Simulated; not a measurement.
**GaSb: single points about a listed cell**

Aim: see how energy, forces, stress and gap of GaSb answer to moves of single atoms, random distortions, further strains and shifts, swapped elements, distortions that keep the symmetry, other functionals. Nothing is relaxed unless a step says so.

The COD entry's cell or inner coordinates are ideal or old and differ from later refinements, so a difference from it is no clean test against experiment.

Method: DFT PBEsol, scalar-relativistic, plane waves, PAW.

1 further run of the same task is left out (set aside as unsound or not needed).

## 1. The system as given

Symmetry: F-43m, No. 216, cubic system. The conventional cell has a = 6.118 Å, b = 6.118 Å, c = 6.118 Å, α = 90.00°, β = 90.00°, γ = 90.00°. Ga (site symmetry -43m) has 4 Sb at 2.65 Å as nearest neighbours. Sb (site symmetry -43m) has 4 Ga at 2.65 Å as nearest neighbours.

As a file:

```xyz
2
Lattice="0.0000 3.0590 3.0590 3.0590 0.0000 3.0590 3.0590 3.0590 0.0000" Properties=species:S:1:pos:R:3 pbc="T T T"
Ga    0.0000    0.0000    0.0000
Sb    4.5885    4.5885    4.5885
```

The structure comes from the Crystallography Open Database.

## 2. Functional and cell changed: PBE

What differs from the listed cell: strain xx, yy, zz, yz, xz, xy = +0.1, +0.1, +0.1, +0.0, +0.0, +0.0 %.

Contents of input.yaml:

```yaml
crystal:
  lattice:
    - [0.0, 3.06273198, 3.06273198]
    - [3.06273198, 0.0, 3.06273198]
    - [3.06273198, 3.06273198, 0.0]
  atoms:
    - { symbol: Ga, position: [0.0, 0.0, 0.0] }
    - { symbol: Sb, position: [0.75, 0.75, 0.75] }
basis:
  ecutwfc: 420
kpoints:
  mp_grid: { grid: [12, 12, 12] }
hamiltonian:
  xc: pbe
scf:
  occupations: { method: gaussian, width: 0.1 }
output:
  forces: true
  stress: true
  eigenvalues: true
```

Command:

```
$ dft run input.yaml --threads 1 --pin off --max-ram 1331MiB --backend cpu --events-out ev --progress --plain --runs-dir out
```

The log of the run, shortened:

```text
Warning: RAYON_NUM_THREADS=1 ignored (pool sized by the plan → 1); use --threads N
[...]
Pseudopotentials: kind: paw
Pseudopotential: Ga, paw, valence charge 13, recommended cutoff 420 eV (normal), Ga.paw
Pseudopotential: Sb, paw, valence charge 15, recommended cutoff 420 eV (normal), Sb.paw
Functional definition: PBE
[...]
Crystal: 2 atoms, lattice volume = 57.459 Å³
Basis set: ecut = 420 eV, 1139 PW (Γ), exchange–correlation on 60×60×60 points (8 copies of the dense FFT grid, shifted against one another)
Bands: 18, of which v1, the nominal top of the filled ones, is band 14 counted from 1 (13 counted from 0)
Symmetry: 24 space group operations
Space group: F-43m (ITA 216), of the structure as read, at distance tolerance 3.9e-5 Å
k-points: 72 of 1728 (time reversal used)
[...]
SCF iter   1: F=—  HF=-10267.825421 eV  |F-HF|=—  |Δ(HF+E_count)|=         —  Δρ=1.39e-3  dr2=1.89e-3  ethr=1.77e-3  ⟨swp⟩=5.9  Hψ=6514  notcnv=0
[...]
SCF iter   6: F=-10267.824004 eV  HF=-10267.824004 eV  |F-HF|=2.50e-8  |Δ(HF+E_count)|=   3.28e-7  Δρ=1.74e-5  dr2=7.85e-8  ethr=3.57e-10  ⟨swp⟩=4.1  Hψ=6097  notcnv=0
[...]
SCF converged after 6 iterations
Free energy (F): -10267.824004 eV
[...]
E sigma→0 (E₀):  -10267.823939 eV
Entropy (-TS):   -0.000129 eV (-0.065 meV/atom)
Fermi energy:    7.718048 eV
[...]
--- Forces (eV/Å), atoms counted from 1 ---
  atom   1  Ga    -0.00000000     0.00000000    -0.00000000
  atom   2  Sb     0.00000000     0.00000000     0.00000000
[...]
--- Stress (GPa, compression-positive) ---
        2.127594      -0.000000       0.000000
       -0.000000       2.127594       0.000000
       -0.000000       0.000000       2.127594
  P = ⅓ Tr σ = 2.1276 GPa (21.276 kbar)
--- Band table (eV; the first three rows and the last of 72) ---
  k-point 0: bands = ["-21.0965", "-21.0965", "-21.0965", "-21.0774", "-21.0774", "-7.3296", "-7.3296", "-7.3296", "-7.2808", "-7.2808", "-3.7919", "7.6599", "7.6599", "7.6599", "7.6682", "10.4495", "10.4495", "10.4495"]
[...]
```

Wall time 10 s (1 thread of an x86-64 CPU, shared host); peak memory 0.41 GiB.

## 3. A change within the space group

The change: strain xx, yy, zz, yz, xz, xy = -1.8, -1.8, -1.8, +0.0, +0.0, +0.0 %.

Contents of input.yaml:

```yaml
crystal:
  lattice:
    - [0.0, 3.00500865, 3.00500865]
    - [3.00500865, 0.0, 3.00500865]
    - [3.00500865, 3.00500865, 0.0]
  atoms:
    - { symbol: Ga, position: [0.0, 0.0, 0.0] }
    - { symbol: Sb, position: [0.75, 0.75, 0.75] }
basis:
  ecutwfc: 420
kpoints:
  mp_grid: { grid: [12, 12, 12] }
hamiltonian:
  xc: pbesol
scf:
  occupations: { method: gaussian, width: 0.1 }
output:
  forces: true
  stress: true
  eigenvalues: true
  populations: true
```

Command:

```
$ dft run input.yaml --threads 1 --pin off --max-ram 1331MiB --backend cpu --events-out ev --progress --plain --runs-dir out
```

The log of the run, shortened:

```text
Warning: RAYON_NUM_THREADS=1 ignored (pool sized by the plan → 1); use --threads N
[...]
[... 3 set-up lines as earlier in the session ...]
Functional definition: PBEsol
[...]
Crystal: 2 atoms, lattice volume = 54.271 Å³
Basis set: ecut = 420 eV, 1067 PW (Γ), exchange–correlation on 60×60×60 points (8 copies of the dense FFT grid, shifted against one another)
Bands: 18, of which v1, the nominal top of the filled ones, is band 14 counted from 1 (13 counted from 0)
[... 1 set-up line as earlier in the session ...]
Space group: F-43m (ITA 216), of the structure as read, at distance tolerance 3.8e-5 Å
k-points: 72 of 1728 (time reversal used)
[...]
SCF converged after 6 iterations
Free energy (F): -10151.510496 eV
[...]
E sigma→0 (E₀):  -10151.510493 eV
Entropy (-TS):   -0.000004 eV (-0.002 meV/atom)
Fermi energy:    8.472161 eV
[...]
--- Forces (eV/Å), atoms counted from 1 ---
  atom   1  Ga    -0.00000000    -0.00000000    -0.00000000
  atom   2  Sb     0.00000000     0.00000000     0.00000000
[...]
--- Stress (GPa, compression-positive) ---
        2.903557      -0.000000      -0.000000
       -0.000000       2.903557       0.000000
       -0.000000       0.000000       2.903557
  P = ⅓ Tr σ = 2.9036 GPa (29.036 kbar)
--- Band table (eV; the first three rows and the last of 72) ---
  k-point 0: bands = ["-20.5183", "-20.5183", "-20.5183", "-20.4930", "-20.4930", "-6.8288", "-6.8288", "-6.8288", "-6.7701", "-6.7701", "-3.6114", "8.2773", "8.2773", "8.2773", "8.6409", "11.0315", "11.0315", "11.0315"]
[...]
--- Löwdin populations: 2 sites ---
  site symbol       q [e]
     0     Ga     13.3273
     1     Sb     14.6314
  spilling = 0.001476 (of n_electrons = 28.000000)
```

Wall time 13 s (1 thread of an x86-64 CPU, shared host); peak memory 0.4 GiB.

Per atom:

```csv
atom,Löwdin electrons
Ga1,13.33
Sb2,14.63
```

## 4. Substitution of an element, cell strained: Sb → N, first probe

The change: N takes all sites of Sb, and lengths are scaled by 0.844 as a first guess of the size; strain xx, yy, zz, yz, xz, xy = -1.1, -1.1, -1.1, +0.0, +0.0, +0.0 %.

Contents of input.yaml:

```yaml
crystal:
  lattice:
    - [0.0, 2.5518547893, 2.5518547893]
    - [2.5518547893, 0.0, 2.5518547893]
    - [2.5518547893, 2.5518547893, 0.0]
  atoms:
    - { symbol: Ga, position: [0.0, 0.0, 0.0] }
    - { symbol: "N", position: [0.75, 0.75, 0.75] }
basis:
  ecutwfc: 420
kpoints:
  mp_grid: { grid: [6, 6, 6] }
hamiltonian:
  xc: pbesol
scf:
  occupations: { method: gaussian, width: 0.1 }
output:
  forces: true
  stress: true
  eigenvalues: true
```

Command:

```
$ dft run input.yaml --threads 1 --pin off --max-ram 1331MiB --backend cpu --events-out ev --progress --plain --runs-dir out
```

The log of the run, shortened:

```text
[...]
SCF converged after 6 iterations
Free energy (F): -4121.423364 eV
[...]
E sigma→0 (E₀):  -4121.422976 eV
Entropy (-TS):   -0.000777 eV (-0.388 meV/atom)
Fermi energy:    4.852030 eV
[...]
--- Forces (eV/Å), atoms counted from 1 ---
  atom   1  Ga    -0.00000000     0.00000000    -0.00000000
  atom   2  N      0.00000000     0.00000000     0.00000000
[...]
--- Stress (GPa, compression-positive) ---
      -29.916979      -0.000000      -0.000000
       -0.000000     -29.916979       0.000000
       -0.000000       0.000000     -29.916979
  P = ⅓ Tr σ = -29.9170 GPa (-299.170 kbar)
--- Band table (eV; the first three rows and the last of 16) ---
  k-point 0: bands = ["-8.7201", "-8.7201", "-8.7201", "-8.6302", "-8.6302", "-8.5785", "4.2425", "4.8193", "4.8193", "4.8193", "12.8531", "12.8531", "12.8531"]
[...]
```

Run time: 2 s. Hardware: 1 thread of an x86-64 CPU, shared host; peak memory 0.3 GiB.

## 5. One element swapped, cell strained: Sb → N

input.yaml, as its differences from that of step 4:

```diff
@@ -11,3 +11,3 @@
 kpoints:
-  mp_grid: { grid: [6, 6, 6] }
+  mp_grid: { grid: [14, 14, 14] }
 hamiltonian:
```

Command:

```
$ dft run input.yaml --threads 1 --pin off --max-ram 1331MiB --backend cpu --events-out ev --progress --plain --runs-dir out
```

The log of the run, shortened:

```text
Warning: RAYON_NUM_THREADS=1 ignored (pool sized by the plan → 1); use --threads N
[...]
[... 2 set-up lines as earlier in the session ...]
Pseudopotential: N, paw, valence charge 5, recommended cutoff 420 eV (normal), N.paw
[... 1 set-up line as earlier in the session ...]
[...]
Crystal: 2 atoms, lattice volume = 33.235 Å³
Basis set: ecut = 420 eV, 645 PW (Γ), exchange–correlation on 50×50×50 points (8 copies of the dense FFT grid, shifted against one another)
Bands: 13, of which v1, the nominal top of the filled ones, is band 9 counted from 1 (8 counted from 0)
[... 1 set-up line as earlier in the session ...]
Space group: F-43m (ITA 216), of the structure as read, at distance tolerance 3.2e-5 Å
k-points: 104 of 2744 (time reversal used)
[...]
SCF iter   1: F=—  HF=-4121.443442 eV  |F-HF|=—  |Δ(HF+E_count)|=         —  Δρ=1.24e-2  dr2=5.75e-2  ethr=1.77e-3  ⟨swp⟩=5.0  Hψ=7001  notcnv=0
[...]
SCF iter   6: F=-4121.429687 eV  HF=-4121.429687 eV  |F-HF|=1.67e-8  |Δ(HF+E_count)|=   2.75e-7  Δρ=6.00e-6  dr2=6.72e-9  ethr=5.56e-10  ⟨swp⟩=5.0  Hψ=6236  notcnv=0
[...]
SCF converged after 6 iterations
Free energy (F): -4121.429687 eV
[...]
E sigma→0 (E₀):  -4121.429628 eV
Entropy (-TS):   -0.000118 eV (-0.059 meV/atom)
Fermi energy:    4.917928 eV
[...]
--- Forces (eV/Å), atoms counted from 1 ---
  atom   1  Ga    -0.00000000     0.00000000     0.00000000
  atom   2  N      0.00000000    -0.00000000    -0.00000000
[...]
--- Stress (GPa, compression-positive) ---
      -29.983048      -0.000000      -0.000000
        0.000000     -29.983048       0.000000
       -0.000000       0.000000     -29.983048
  P = ⅓ Tr σ = -29.9830 GPa (-299.830 kbar)
--- Band table (eV; the first three rows and the last of 104) ---
  k-point 0: bands = ["-8.7197", "-8.7197", "-8.7197", "-8.6298", "-8.6298", "-8.5812", "4.2411", "4.8159", "4.8159", "4.8159", "12.8529", "12.8529", "12.8529"]
[...]
```

Wall time 7.9 s (1 thread of an x86-64 CPU, shared host); peak memory 0.37 GiB.

## 6. A distortion of lower symmetry

What differs from the listed cell: strain xx, yy, zz, yz, xz, xy = +0.1, +0.1, +0.1, +4.0, +4.0, -4.0 %; atoms moved by 0.03 Å root mean square, at most 0.03 Å.

Contents of input.yaml:

```yaml
crystal:
  lattice:
    - [0.0, 3.18512257, 3.18512257]
    - [3.18512257, 0.0, 3.18512257]
    - [2.94040257, 2.94040257, 0.24472]
  atoms:
    - { symbol: Ga, position: [-0.0028310736, -0.0028310736, 0.0084932207] }
    - { symbol: Sb, position: [0.7528310736, 0.7528310736, 0.7415067793] }
basis:
  ecutwfc: 420
kpoints:
  mp_grid: { grid: [12, 12, 12] }
hamiltonian:
  xc: pbesol
scf:
  occupations: { method: gaussian, width: 0.1 }
output:
  forces: true
  stress: true
  eigenvalues: true
```

Command:

```
$ dft run input.yaml --threads 1 --pin off --max-ram 1331MiB --backend cpu --events-out ev --progress --plain --runs-dir out
```

The log of the run, shortened:

```text
Warning: RAYON_NUM_THREADS=1 ignored (pool sized by the plan → 1); use --threads N
[...]
[... 4 set-up lines as earlier in the session ...]
[...]
Crystal: 2 atoms, lattice volume = 57.178 Å³
Basis set: ecut = 420 eV, 1109 PW (Γ), exchange–correlation on 64×64×60 points (8 copies of the dense FFT grid, shifted against one another)
Bands: 18, of which v1, the nominal top of the filled ones, is band 14 counted from 1 (13 counted from 0)
Symmetry: 6 space group operations
Space group: R3m (ITA 160), of the structure as read, at distance tolerance 3.9e-5 Å
k-points: 189 of 1728 (time reversal used)
[...]
SCF iter   1: F=—  HF=-10151.199996 eV  |F-HF|=—  |Δ(HF+E_count)|=         —  Δρ=2.42e-3  dr2=3.77e-3  ethr=1.77e-3  ⟨swp⟩=5.9  Hψ=16956  notcnv=0
[...]
SCF iter   8: F=-10151.197430 eV  HF=-10151.197430 eV  |F-HF|=3.12e-9  |Δ(HF+E_count)|=   4.50e-7  Δρ=9.76e-6  dr2=5.92e-8  ethr=3.57e-10  ⟨swp⟩=3.4  Hψ=13744  notcnv=0
[...]
SCF converged after 8 iterations
Free energy (F): -10151.197430 eV
[...]
E sigma→0 (E₀):  -10151.197243 eV
Entropy (-TS):   -0.000374 eV (-0.187 meV/atom)
Fermi energy:    7.563074 eV
[...]
--- Forces (eV/Å), atoms counted from 1 ---
  atom   1  Ga    -1.36148498    -1.36148498     1.36148498
  atom   2  Sb     1.36148120     1.36148120    -1.36148120
[...]
--- Stress (GPa, compression-positive) ---
        2.353177       6.980005      -6.980005
        6.980005       2.353177      -6.980005
       -6.980005      -6.980005       2.353177
  P = ⅓ Tr σ = 2.3532 GPa (23.532 kbar)
--- Band table (eV; the first three rows and the last of 189) ---
  k-point 0: bands = ["-21.1868", "-21.1442", "-21.1442", "-21.1231", "-21.1231", "-7.5560", "-7.4974", "-7.4974", "-7.4505", "-7.4505", "-4.0204", "7.0736", "7.6021", "7.6021", "7.6890", "9.7714", "9.7714", "11.9826"]
[...]
```

It took 33 s on 1 thread of an x86-64 CPU, shared host; peak memory 0.52 GiB.

Sizes of the forces (eV/Å): Ga1 2.36, Sb2 2.36.

(Part 1 of 2 ends here.)
